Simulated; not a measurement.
# SnSe2: a trial structure relaxed

Aim: relax SnSe2 from this start, structure listed in a database for this formula (P-3m1, No. 164), and see where it ends.

Program: an electronic-structure code. Level of theory: DFT PBE, scalar-relativistic, plane waves, PAW. These are calculated values, not measurements.

## Step 1: Starting point

Symmetry: P-3m1, No. 164, trigonal system. The conventional cell has a = 3.842 Å, b = 3.842 Å, c = 6.486 Å, α = 90.00°, β = 90.00°, γ = 120.00°. Around Sn (site symmetry -3m) lie 6 Se at 2.72 Å. Se (site symmetry 3m) has 3 Sn at 2.72 Å as nearest neighbours.

Coordinates:

```
CELL_PARAMETERS angstrom
3.84190 0.00000 0.00000
-1.92095 3.32718 0.00000
0.00000 0.00000 6.48588
ATOMIC_POSITIONS crystal
Sn 0.00000 0.00000 0.00000
Se 0.66667 0.33333 0.75710
Se 0.33333 0.66667 0.24290
```

## Step 2: Quick check of gap, pressure and forces

Input file input.yaml:

```yaml
crystal:
  lattice:
    - [3.8418991364, 0.0, 0.0]
    - [-1.9209495682, 3.3271822509, 0.0]
    - [0.0, 0.0, 6.4858801]
  atoms:
    - { symbol: Sn, position: [0.0, 0.0, 0.0] }
    - { symbol: Se, position: [0.66666667, 0.33333333, 0.75709886] }
    - { symbol: Se, position: [0.33333333, 0.66666667, 0.24290114] }
basis:
  ecutwfc: 420
kpoints:
  mp_grid: { grid: [6, 6, 4] }
hamiltonian:
  xc: pbe
scf:
  occupations: { method: gaussian, width: 0.1 }
  lower_state_search: "off"
output:
  forces: true
  stress: true
  eigenvalues: true
```

Launch:

```bash
$ dft run input.yaml --threads 1 --pin off --max-ram 2560MiB --backend cpu --events-out ev --progress --plain --runs-dir out
```

The program printed, cut to the lines that bear on the results:

```text
Warning: RAYON_NUM_THREADS=1 ignored (pool sized by the plan → 1); use --threads N
[...]
Pseudopotentials: kind: paw
Pseudopotential: Sn, paw, valence charge 14, recommended cutoff 420 eV (normal), Sn.paw
Pseudopotential: Se, paw, valence charge 16, recommended cutoff 420 eV (normal), Se.paw
Functional definition: PBE
[...]
Crystal: 3 atoms, lattice volume = 82.907 Å³
Basis set: ecut = 420 eV, 1629 PW (Γ), exchange–correlation on 54×54×90 points (8 copies of the dense FFT grid, shifted against one another)
Bands: 28, of which v1, the nominal top of the filled ones, is band 23 counted from 1 (22 counted from 0)
Symmetry: 12 space group operations
Space group: P-3m1 (ITA 164), of the structure as read, at distance tolerance 4.4e-5 Å
k-points: 24 of 144
[...]
SCF iter   1: F=—  HF=-16963.367311 eV  |F-HF|=—  |Δ(HF+E_count)|=         —  Δρ=1.57e-3  dr2=3.94e-3  ethr=1.77e-3  ⟨swp⟩=5.9  Hψ=2875  notcnv=0
[...]
SCF iter   6: F=-16963.366166 eV  HF=-16963.366166 eV  |F-HF|=2.81e-8  |Δ(HF+E_count)|=   3.44e-7  Δρ=5.15e-6  dr2=2.98e-8  ethr=2.17e-10  ⟨swp⟩=8.2  Hψ=3151  notcnv=0
[...]
SCF converged after 6 iterations
Free energy (F): -16963.366166 eV
[...]
E sigma→0 (E₀):  -16963.366166 eV
Fermi energy:    7.435150 eV
[...]
--- Forces (eV/Å), atoms counted from 1 ---
  atom   1  Sn     0.00000000     0.00000000     0.00000000
  atom   2  Se     0.00000000    -0.00000000    -0.23636935
  atom   3  Se     0.00000000     0.00000000     0.23636935
[...]
--- Stress (GPa, compression-positive) ---
        1.880984      -0.000000       0.000000
        0.000000       1.880984       0.000000
        0.000000       0.000000       1.978054
  P = ⅓ Tr σ = 1.9133 GPa (19.133 kbar)
--- Band table (eV; the first three rows and the last of 24) ---
[...]
```

Run time: 4.2 s. Hardware: 1 thread of Intel Xeon Platinum 8488C (Sapphire Rapids), shared host; peak memory 0.4 GiB.

Read-out: pressure 1.9 GPa, largest force 0.24 eV/Å, gap on this mesh 0.75 eV. The gap decides the next run's mesh: 12×12×4 points and a smearing of 0.02 eV.

## Step 3: Full relaxation

Edit input.yaml of step 2 so:

```diff
@@ -12,3 +12,3 @@
 kpoints:
-  mp_grid: { grid: [6, 6, 4] }
+  mp_grid: { grid: [12, 12, 4] }
 hamiltonian:
@@ -16,4 +16,3 @@
 scf:
-  occupations: { method: gaussian, width: 0.1 }
-  lower_state_search: "off"
+  occupations: { method: gaussian, width: 0.02 }
 output:
@@ -22 +21,6 @@
   eigenvalues: true
+relax:
+  adjacent_minimum: "off"
+  f_tol: 0.01
+  max_steps: 80
+  cell: { stress_tol: 0.05 }
```

Launch:

```bash
$ dft run input.yaml --threads 1 --pin off --max-ram 2560MiB --backend cpu --events-out ev --progress --plain --runs-dir out
```

The program printed:

```text
Warning: RAYON_NUM_THREADS=1 ignored (pool sized by the plan → 1); use --threads N
Engine: dft, x86_64-unknown-linux-gnu
[... 4 set-up lines as earlier in the session ...]
  parameter kappa = 0.804
  parameter beta = 0.06672455060314922
  exchange = pbe_x(kappa = kappa, mu = beta*pi^2/3)
  correlation = pbe_c(beta = beta)
Crystal: 3 atoms, lattice volume = 82.907 Å³
Basis set: ecut = 420 eV, 1629 PW (Γ), exchange–correlation on 54×54×90 points (8 copies of the dense FFT grid, shifted against one another)
Bands: 28, of which v1, the nominal top of the filled ones, is band 23 counted from 1 (22 counted from 0)
[... 2 set-up lines as earlier in the session ...]
k-points: 69 of 576
Non-local potential: Sn, projectors of the file, l = 0: 2, l = 1: 2, l = 2: 2, l = 3: 2
Non-local potential: Se, projectors of the file, l = 0: 2, l = 1: 2, l = 2: 3, l = 3: 1
PAW form: soft (Blöchl's): semilocal exchange-correlation on the pseudo side does not see the compensation charge
PAW one-centre angular grid: Sn, 590 points (default); XC on 64 Gauss nodes
PAW one-centre angular grid: Se, 590 points (default); XC on 64 Gauss nodes
Initial density: superposition of atomic densities (neutral atoms: chi_scale 0, normalization atom), corrected by the library's trained network
Initial wavefunctions: pseudopotential atomic-orbital guess
Functional: x = pbe(κ = 0.804, μ = 0.2195149727645171), c = pbe(β = 0.06672455060314922)
SCF iter   1: F=—  HF=-16963.378187 eV  |F-HF|=—  |Δ(HF+E_count)|=         —  Δρ=1.50e-3  dr2=3.51e-3  ethr=1.77e-3  ⟨swp⟩=6.8  Hψ=8728  notcnv=0
preconditioner: auto → Resta (q_TF=auto, 2.473 Å⁻¹)  ε∞=2.7  [insulator: Δε(μ)=0.765 eV  Ē_g=16.004 eV  σ=0.020 eV  W_gap=1.00  n_scr=22 (ndim 8)  ℏωp=20.8 eV  f_vac=0.123  D(μ)=0.00/eV (n_scr^D=0)  ε∞_Penn≈2.7]
SCF iter   2: F=—  HF=-16963.376984 eV  |F-HF|=—  |Δ(HF+E_count)|=   1.20e-3  Δρ=6.59e-4  dr2=1.94e-4  ethr=7.63e-6  ⟨swp⟩=3.0  Hψ=4323  notcnv=0  defer=69
SCF iter   3: F=—  HF=-16963.377095 eV  |F-HF|=—  |Δ(HF+E_count)|=   1.11e-4  Δρ=3.45e-4  dr2=4.65e-5  ethr=4.21e-7  ⟨swp⟩=2.0  Hψ=3450  notcnv=0  defer=69
SCF iter   4: F=—  HF=-16963.377127 eV  |F-HF|=—  |Δ(HF+E_count)|=   3.16e-5  Δρ=9.30e-5  dr2=4.11e-6  ethr=1.01e-7  ⟨swp⟩=2.0  Hψ=2383  notcnv=0  defer=69
SCF iter   5: F=—  HF=-16963.377132 eV  |F-HF|=—  |Δ(HF+E_count)|=   5.57e-6  Δρ=1.48e-5  dr2=1.69e-7  ethr=8.94e-9  ⟨swp⟩=3.0  Hψ=3437  notcnv=0  defer=69
SCF iter   6: F=-16963.377133 eV  HF=-16963.377133 eV  |F-HF|=2.37e-8  |Δ(HF+E_count)|=   2.73e-7  Δρ=4.78e-6  dr2=2.47e-8  ethr=2.17e-10  ⟨swp⟩=8.1  Hψ=8752  notcnv=0
SCF 1 converged in 6 iterations: F = -16963.377133 eV  dr2 = 2.47e-8
relax step   1: F+E_penalty+E_count = -16963.37713272 eV  Δ(F+E_penalty+E_count) = +0.000e0 eV  max|allowed force component| = 2.473e-1 eV/Å  Δτ_max = 0.0000 Å  P = +1.872 GPa  Ω = 82.907 Å³  (6 SCF iters, dr2 threshold 1.00e-7 eV, accepted)
Crystal: 3 atoms, lattice volume = 86.293 Å³
Basis set: ecut = 420 eV, 1691 PW (Γ), exchange–correlation on 54×54×90 points (8 copies of the dense FFT grid, shifted against one another)
Initial density: handed on by an earlier stage of this run
Initial wavefunctions: those handed on with the density
iter 1 solved again at ethr=1.07e-5 eV; its pass at ethr=3.10e-3 eV (dr2=4.94e-3 eV) is discarded
SCF iter   1: F=—  HF=-16963.377115 eV  |F-HF|=—  |Δ(HF+E_count)|=         —  Δρ=2.40e-3  dr2=4.81e-3  ethr=1.07e-5  ⟨swp⟩=2.0  Hψ=10366  notcnv=0
preconditioner: auto → Resta (q_TF=auto, 2.457 Å⁻¹)  ε∞=2.7  [insulator: Δε(μ)=0.568 eV  Ē_g=15.754 eV  σ=0.020 eV  W_gap=1.00  n_scr=22 (ndim 8)  ℏωp=20.4 eV  f_vac=0.126  D(μ)=0.00/eV (n_scr^D=0)  ε∞_Penn≈2.7]
SCF iter   2: F=—  HF=-16963.376217 eV  |F-HF|=—  |Δ(HF+E_count)|=   8.98e-4  Δρ=1.22e-3  dr2=1.37e-3  ethr=1.05e-5  ⟨swp⟩=2.6  Hψ=2702  notcnv=0
SCF iter   3: F=—  HF=-16963.376093 eV  |F-HF|=—  |Δ(HF+E_count)|=   1.23e-4  Δρ=1.98e-4  dr2=4.30e-5  ethr=2.97e-6  ⟨swp⟩=2.0  Hψ=2820  notcnv=0
SCF iter   4: F=—  HF=-16963.376081 eV  |F-HF|=—  |Δ(HF+E_count)|=   1.20e-5  Δρ=9.79e-5  dr2=7.34e-6  ethr=9.35e-8  ⟨swp⟩=2.0  Hψ=3519  notcnv=0
SCF iter   5: F=—  HF=-16963.376088 eV  |F-HF|=—  |Δ(HF+E_count)|=   6.47e-6  Δρ=3.14e-5  dr2=1.72e-6  ethr=1.60e-8  ⟨swp⟩=2.0  Hψ=3519  notcnv=0
SCF iter   6: F=-16963.376089 eV  HF=-16963.376089 eV  |F-HF|=1.87e-7  |Δ(HF+E_count)|=   5.67e-7  Δρ=9.33e-6  dr2=8.06e-8  ethr=6.52e-10  ⟨swp⟩=3.0  Hψ=8198  notcnv=0
SCF 2 converged in 6 iterations: F = -16963.376089 eV  dr2 = 8.06e-8
relax step   2: F+E_penalty+E_count = -16963.37608871 eV  Δ(F+E_penalty+E_count) = +1.044e-3 eV  max|allowed force component| = 3.645e-1 eV/Å  Δτ_max = 0.0304 Å  P = -1.335 GPa  Ω = 86.293 Å³  energy of the carried Pulay correction = -6.789e-4 eV  (6 SCF iters, dr2 threshold 3.00e-7 eV, rejected (line search))
Crystal: 3 atoms, lattice volume = 84.747 Å³
Basis set: ecut = 420 eV, 1677 PW (Γ), exchange–correlation on 54×54×90 points (8 copies of the dense FFT grid, shifted against one another)
iter 1 solved again at ethr=5.00e-6 eV; its pass at ethr=3.10e-3 eV (dr2=2.30e-3 eV) is discarded
SCF iter   1: F=—  HF=-16963.391336 eV  |F-HF|=—  |Δ(HF+E_count)|=         —  Δρ=1.69e-3  dr2=2.14e-3  ethr=5.00e-6  ⟨swp⟩=2.0  Hψ=10529  notcnv=0
preconditioner: auto → Resta (q_TF=auto, 2.464 Å⁻¹)  ε∞=2.7  [insulator: Δε(μ)=0.704 eV  Ē_g=15.924 eV  σ=0.020 eV  W_gap=1.00  n_scr=22 (ndim 8)  ℏωp=20.6 eV  f_vac=0.127  D(μ)=0.00/eV (n_scr^D=0)  ε∞_Penn≈2.7]
SCF iter   2: F=—  HF=-16963.390853 eV  |F-HF|=—  |Δ(HF+E_count)|=   4.84e-4  Δρ=8.46e-4  dr2=6.06e-4  ethr=4.65e-6  ⟨swp⟩=2.2  Hψ=2508  notcnv=0
SCF iter   3: F=—  HF=-16963.390763 eV  |F-HF|=—  |Δ(HF+E_count)|=   8.93e-5  Δρ=1.48e-4  dr2=3.22e-5  ethr=1.32e-6  ⟨swp⟩=3.0  Hψ=3646  notcnv=0
SCF iter   4: F=—  HF=-16963.390732 eV  |F-HF|=—  |Δ(HF+E_count)|=   3.13e-5  Δρ=7.71e-5  dr2=4.46e-6  ethr=7.00e-8  ⟨swp⟩=2.0  Hψ=3519  notcnv=0
SCF iter   5: F=—  HF=-16963.390735 eV  |F-HF|=—  |Δ(HF+E_count)|=   2.55e-6  Δρ=1.77e-5  dr2=3.58e-7  ethr=9.69e-9  ⟨swp⟩=3.0  Hψ=3617  notcnv=0
SCF iter   6: F=—  HF=-16963.390735 eV  |F-HF|=—  |Δ(HF+E_count)|=   3.41e-7  Δρ=4.62e-6  dr2=1.82e-8  ethr=7.77e-10  ⟨swp⟩=2.0  Hψ=2829  notcnv=0
SCF iter   7: F=—  HF=-16963.390735 eV  |F-HF|=—  |Δ(HF+E_count)|=   3.43e-8  Δρ=1.14e-6  dr2=1.51e-9  ethr=3.95e-11  ⟨swp⟩=2.0  Hψ=2829  notcnv=0
SCF iter   8: F=—  HF=-16963.390735 eV  |F-HF|=—  |Δ(HF+E_count)|=  4.58e-10  Δρ=3.48e-7  dr2=9.72e-11  ethr=3.29e-12  ⟨swp⟩=2.0  Hψ=3519  notcnv=0
SCF iter   9: F=-16963.390735 eV  HF=-16963.390735 eV  |F-HF|=1.46e-11  |Δ(HF+E_count)|=  9.46e-11  Δρ=7.81e-8  dr2=3.30e-12  ethr=1.00e-12  ⟨swp⟩=6.1  Hψ=8972  notcnv=0
SCF 3 converged in 9 iterations: F = -16963.390735 eV  dr2 = 3.30e-12
relax step   3: F+E_penalty+E_count = -16963.39073504 eV  Δ(F+E_penalty+E_count) = -1.360e-2 eV  max|allowed force component| = 1.432e-2 eV/Å  Δτ_max = 0.0050 Å  P = +0.375 GPa  Ω = 84.747 Å³  energy of the carried Pulay correction = -3.722e-4 eV  (9 SCF iters, accepted)
[... 10 lines left out ...]
relax step   4: F+E_penalty+E_count = -16963.39265013 eV  Δ(F+E_penalty+E_count) = -1.915e-3 eV  max|allowed force component| = 2.148e-2 eV/Å  Δτ_max = 0.0230 Å  P = +0.030 GPa  Ω = 86.389 Å³  energy of the carried Pulay correction = -6.976e-4 eV  (6 SCF iters, dr2 threshold 3.00e-7 eV, accepted)
[... 10 lines left out ...]
relax step   5: F+E_penalty+E_count = -16963.39443573 eV  Δ(F+E_penalty+E_count) = -1.786e-3 eV  max|allowed force component| = 2.533e-2 eV/Å  Δτ_max = 0.0190 Å  P = -0.150 GPa  Ω = 87.686 Å³  energy of the carried Pulay correction = -9.503e-4 eV  (5 SCF iters, dr2 threshold 3.00e-7 eV, accepted)
[... 11 lines left out ...]
relax step   6: F+E_penalty+E_count = -16963.39569867 eV  Δ(F+E_penalty+E_count) = -1.263e-3 eV  max|allowed force component| = 4.637e-3 eV/Å  Δτ_max = 0.0346 Å  P = -0.036 GPa  Ω = 89.412 Å³  energy of the carried Pulay correction = -1.280e-3 eV  (6 SCF iters, dr2 threshold 1.34e-7 eV, accepted)
[... 12 lines left out ...]
relax step   7: F+E_penalty+E_count = -16963.39576268 eV  Δ(F+E_penalty+E_count) = -6.400e-5 eV  max|allowed force component| = 5.695e-3 eV/Å  Δτ_max = 0.0171 Å  P = +0.031 GPa  Ω = 90.281 Å³  energy of the carried Pulay correction = -1.444e-3 eV  (7 SCF iters, dr2 threshold 1.15e-8 eV, accepted)
[... 12 lines left out ...]
relax step   8: F+E_penalty+E_count = -16963.39573595 eV  Δ(F+E_penalty+E_count) = +2.673e-5 eV  max|allowed force component| = 2.036e-3 eV/Å  Δτ_max = 0.0032 Å  P = +0.016 GPa  Ω = 90.496 Å³  energy of the carried Pulay correction = -1.485e-3 eV  (8 SCF iters, accepted)
Basis set: ecut = 420 eV, 1787 PW (Γ), exchange–correlation on 54×54×96 points (8 copies of the dense FFT grid, shifted against one another)
Initial wavefunctions: pseudopotential atomic-orbital guess (no wavefunctions were taken with the density)
iter 1 solved again at ethr=1.61e-7 eV; its pass at ethr=3.10e-3 eV (dr2=7.41e-5 eV) is discarded
SCF iter   1: F=—  HF=-16963.379457 eV  |F-HF|=—  |Δ(HF+E_count)|=         —  Δρ=8.82e-4  dr2=2.00e-5  ethr=1.61e-7  ⟨swp⟩=3.1  Hψ=13362  notcnv=0
preconditioner: auto → Resta (q_TF=auto, 2.437 Å⁻¹)  ε∞=2.6  [insulator: Δε(μ)=0.701 eV  Ē_g=15.875 eV  σ=0.020 eV  W_gap=1.00  n_scr=22 (ndim 8)  ℏωp=19.9 eV  f_vac=0.195  D(μ)=0.00/eV (n_scr^D=0)  ε∞_Penn≈2.6]
SCF iter   2: F=—  HF=-16963.391590 eV  |F-HF|=—  |Δ(HF+E_count)|=   1.21e-2  Δρ=4.45e-4  dr2=4.27e-6  ethr=4.35e-8  ⟨swp⟩=3.0  Hψ=3053  notcnv=0
SCF iter   3: F=—  HF=-16963.397224 eV  |F-HF|=—  |Δ(HF+E_count)|=   5.63e-3  Δρ=7.11e-5  dr2=3.92e-7  ethr=9.29e-9  ⟨swp⟩=2.8  Hψ=2871  notcnv=0
SCF iter   4: F=—  HF=-16963.397375 eV  |F-HF|=—  |Δ(HF+E_count)|=   1.52e-4  Δρ=1.29e-5  dr2=4.18e-8  ethr=8.53e-10  ⟨swp⟩=2.0  Hψ=2480  notcnv=0
SCF iter   5: F=—  HF=-16963.397380 eV  |F-HF|=—  |Δ(HF+E_count)|=   4.80e-6  Δρ=1.80e-6  dr2=4.86e-9  ethr=9.10e-11  ⟨swp⟩=2.0  Hψ=3521  notcnv=0
SCF iter   6: F=—  HF=-16963.397380 eV  |F-HF|=—  |Δ(HF+E_count)|=   1.84e-8  Δρ=6.89e-7  dr2=5.19e-10  ethr=1.06e-11  ⟨swp⟩=2.0  Hψ=3519  notcnv=0
SCF iter   7: F=—  HF=-16963.397380 eV  |F-HF|=—  |Δ(HF+E_count)|=   2.35e-9  Δρ=1.87e-7  dr2=5.13e-11  ethr=1.13e-12  ⟨swp⟩=3.0  Hψ=3724  notcnv=0
SCF iter   8: F=-16963.397380 eV  HF=-16963.397380 eV  |F-HF|=1.46e-11  |Δ(HF+E_count)|=  3.57e-10  Δρ=5.16e-8  dr2=5.52e-12  ethr=1.00e-12  ⟨swp⟩=6.2  Hψ=8749  notcnv=0
SCF 9 converged in 8 iterations: F = -16963.397380 eV  dr2 = 5.52e-12
relax step   9: F+E_penalty+E_count = -16963.39738001 eV  Δ(F+E_penalty+E_count) = -1.644e-3 eV  max|allowed force component| = 9.706e-4 eV/Å  Δτ_max = 0.0000 Å  P = +0.014 GPa  Ω = 90.496 Å³  stress off target by 2.19e-2 GPa  SCF on the basis re-selected at this cell (its energy is not comparable with the rows above)  (8 SCF iters)
basis re-selected at this cell: Δ(F+E_penalty+E_count) = -1.644e-3 eV, ΔP = -0.002 GPa vs the last step (what re-selecting the basis moved, of the pressure what is left beyond the Pulay correction that the steps carried, after the strain that the cell walked since its last selection, with what the two solves' SCF thresholds leave and, on support functions, any second-order correction that the steps lacked; it is no measure of the basis error at this ecutwfc). The dense FFT grid was sized anew with the basis: this SCF ran on 27×27×48 points, the steps before it on 27×27×45, so part of this shift can come from that change (see relax.cell in the input reference). This SCF's stress stands 2.19e-2 GPa from its target on what of the cell is left free (relax.cell.stress_tol is 5.00e-2 GPa) and its largest allowed force component is 9.71e-4 eV/Å (relax.f_tol is 1.00e-2 eV/Å): within both
SCF converged after 8 iterations
Free energy (F): -16963.397380 eV
Harris-Foulkes:  -16963.397380 eV  (|F-HF|=1.46e-11)
Internal energy: -16963.397380 eV  (E = F + TS)
E sigma→0 (E₀):  -16963.397380 eV
Fermi energy:    6.277891 eV
--- Per-component energies (eV) ---
  E_band       = -949.170432
  E_kinetic    = 422.918063
  E_local      = -7001.253539  (includes V_loc(G=0)·N_el)
  E_nonlocal   = -1222.381378
  E_hartree    = 3533.261473
  E_xc         = -588.819153
  E_vxc        = -289.924679  (∫ρ·V_xc dr)
  E_paw        = -7963.791645  (= ΣΔE_a)
  E_vpaw       = 74.949504  (= ΣTr[D̂ρ^β])
  E_aug_tail   = -0.001205  (compensation charges beyond the density's cutoff)
  E_ewald      = -4143.329996
  E_smearing   = -0.000000  (= −TS)
  E_closure    = 0.000000  (closes the sum)
  Σ components = -16963.397380   (vs F -16963.397380, Δ=0.00e0)
--- Forces (eV/Å), atoms counted from 1 ---
  atom   1  Sn     0.00000000    -0.00000000     0.00000000
  atom   2  Se    -0.00000000    -0.00000000    -0.00097061
  atom   3  Se     0.00000000     0.00000000     0.00097061
  max |Σ_I F_I| component: 9.25e-18 eV/Å
--- Stress (GPa, compression-positive) ---
        0.009709      -0.000000       0.000000
       -0.000000       0.009709       0.000000
        0.000000       0.000000       0.021881
  P = ⅓ Tr σ = 0.0138 GPa (0.138 kbar)
--- Band table (eV; the first three rows and the last of 69) ---
  k-point 0: bands = ["-40.7257", "-40.7257", "-40.7257", "-40.7257", "-40.6961", "-40.6961", "-40.6958", "-40.6958", "-40.6849", "-40.6848", "-15.1827", "-15.1827", "-15.1508", "-15.1415", "-15.1415", "-7.4250", "-6.0958", "0.2237", "5.4152", "5.4622", "5.4622", "5.8089", "5.8089", "7.0208", "9.0200", "10.5200", "10.5200", "13.1465"]
  k-point 1: bands = ["-40.7257", "-40.7257", "-40.7257", "-40.7257", "-40.6961", "-40.6961", "-40.6958", "-40.6958", "-40.6849", "-40.6848", "-15.1827", "-15.1827", "-15.1508", "-15.1415", "-15.1415", "-7.4025", "-6.1397", "0.3687", "4.8501", "5.4494", "5.4494", "5.8289", "5.8289", "7.5364", "8.9878", "10.4818", "10.4818", "13.3774"]
  k-point 2: bands = ["-40.7257", "-40.7257", "-40.7257", "-40.7257", "-40.6961", "-40.6961", "-40.6958", "-40.6958", "-40.6849", "-40.6848", "-15.1827", "-15.1827", "-15.1508", "-15.1415", "-15.1415", "-7.3786", "-6.1847", "0.5289", "4.4147", "5.4378", "5.4378", "5.8477", "5.8477", "7.9240", "8.9367", "10.4444", "10.4444", "13.6850"]
  k-point 68: bands = ["-40.7255", "-40.7254", "-40.7254", "-40.7254", "-40.6962", "-40.6961", "-40.6961", "-40.6959", "-40.6846", "-40.6846", "-15.1938", "-15.1938", "-15.1425", "-15.1425", "-15.1246", "-5.6437", "-5.6437", "-1.0552", "2.3303", "2.3303", "2.7336", "5.3425", "5.3425", "7.9258", "10.7198", "10.7198", "12.1480", "14.2091"]
--- Relaxed structure (8 steps of the walk, 7 accepted, 1 SCFs on fresh bases) ---
  F+E_penalty+E_count = -16963.39738001 eV   max|allowed force component| = 9.706e-4 eV/Å   (the final SCF, on the basis selected at the relaxed cell)
  cell:  # Å, volume = 90.4960 Å³
    - [3.8716722610418683, -2.262531803752086e-33, 1.0181393116884391e-33]
    - [-1.9358361305209342, 3.352966533189795, 1.0165959338724637e-17]
    - [-3.437638140024357e-33, 1.9817127046349476e-17, 6.971107655533888]
  atoms:
    - { symbol: Sn, position: [2.521528886196054e-34, 1.0431307912300466e-34, -1.337307697051636e-19] }
    - { symbol: Se, position: [0.6666666666666665, 0.3333333333333332, 0.7712616740813971] }
    - { symbol: Se, position: [0.3333333333333332, 0.6666666666666664, 0.22873832591860296] }
```

Run time: 1.7 min. Hardware: 1 thread of Intel Xeon Platinum 8488C (Sapphire Rapids), shared host; peak memory 0.49 GiB.

Relaxation path:

| step | energy from step 1 (eV/cell) | largest force component (eV/Å) | pressure (GPa) | volume (Å³) |
| --- | --- | --- | --- | --- |
| 1 | 0.0000 | 0.2473 | 1.87 | 82.91 |
| 2 | 0.0010 | 0.3645 | -1.34 | 86.29 |
| 3 | -0.0136 | 0.0143 | 0.37 | 84.75 |
| 4 | -0.0155 | 0.0215 | 0.03 | 86.39 |
| 5 | -0.0173 | 0.0253 | -0.15 | 87.69 |
| 6 | -0.0186 | 0.0046 | -0.04 | 89.41 |
| 7 | -0.0186 | 0.0057 | 0.03 | 90.28 |
| 8 | -0.0186 | 0.0020 | 0.02 | 90.50 |
| 9 | -0.0202 | 0.0010 | 0.01 | 90.50 |

Step 1 is the start. Step 9 repeats the geometry before it on a plane-wave basis chosen anew for that cell, so its energy need not be comparable with the rows above. Step 2 was tried and not accepted.

|  | before | after | change |
| --- | --- | --- | --- |
| a (Å) | 3.842 | 3.872 | +0.8 % |
| b (Å) | 3.842 | 3.872 | +0.8 % |
| c (Å) | 6.486 | 6.971 | +7.5 % |
| volume (Å³/atom) | 27.64 | 30.17 | +9.2 % |
| shortest distance (Å) | 2.721 | 2.746 | +0.9 % |
| space group (0.01 Å) | P-3m1 | P-3m1 | same |

The end holds layers, chains or molecules that no bond joins, and this functional has no dispersion term, so the space between them comes out too large.

Forces and stress were held to the start's 12 operations: a distortion of lower symmetry was not tested.

(Part 1 of 2 ends here.)
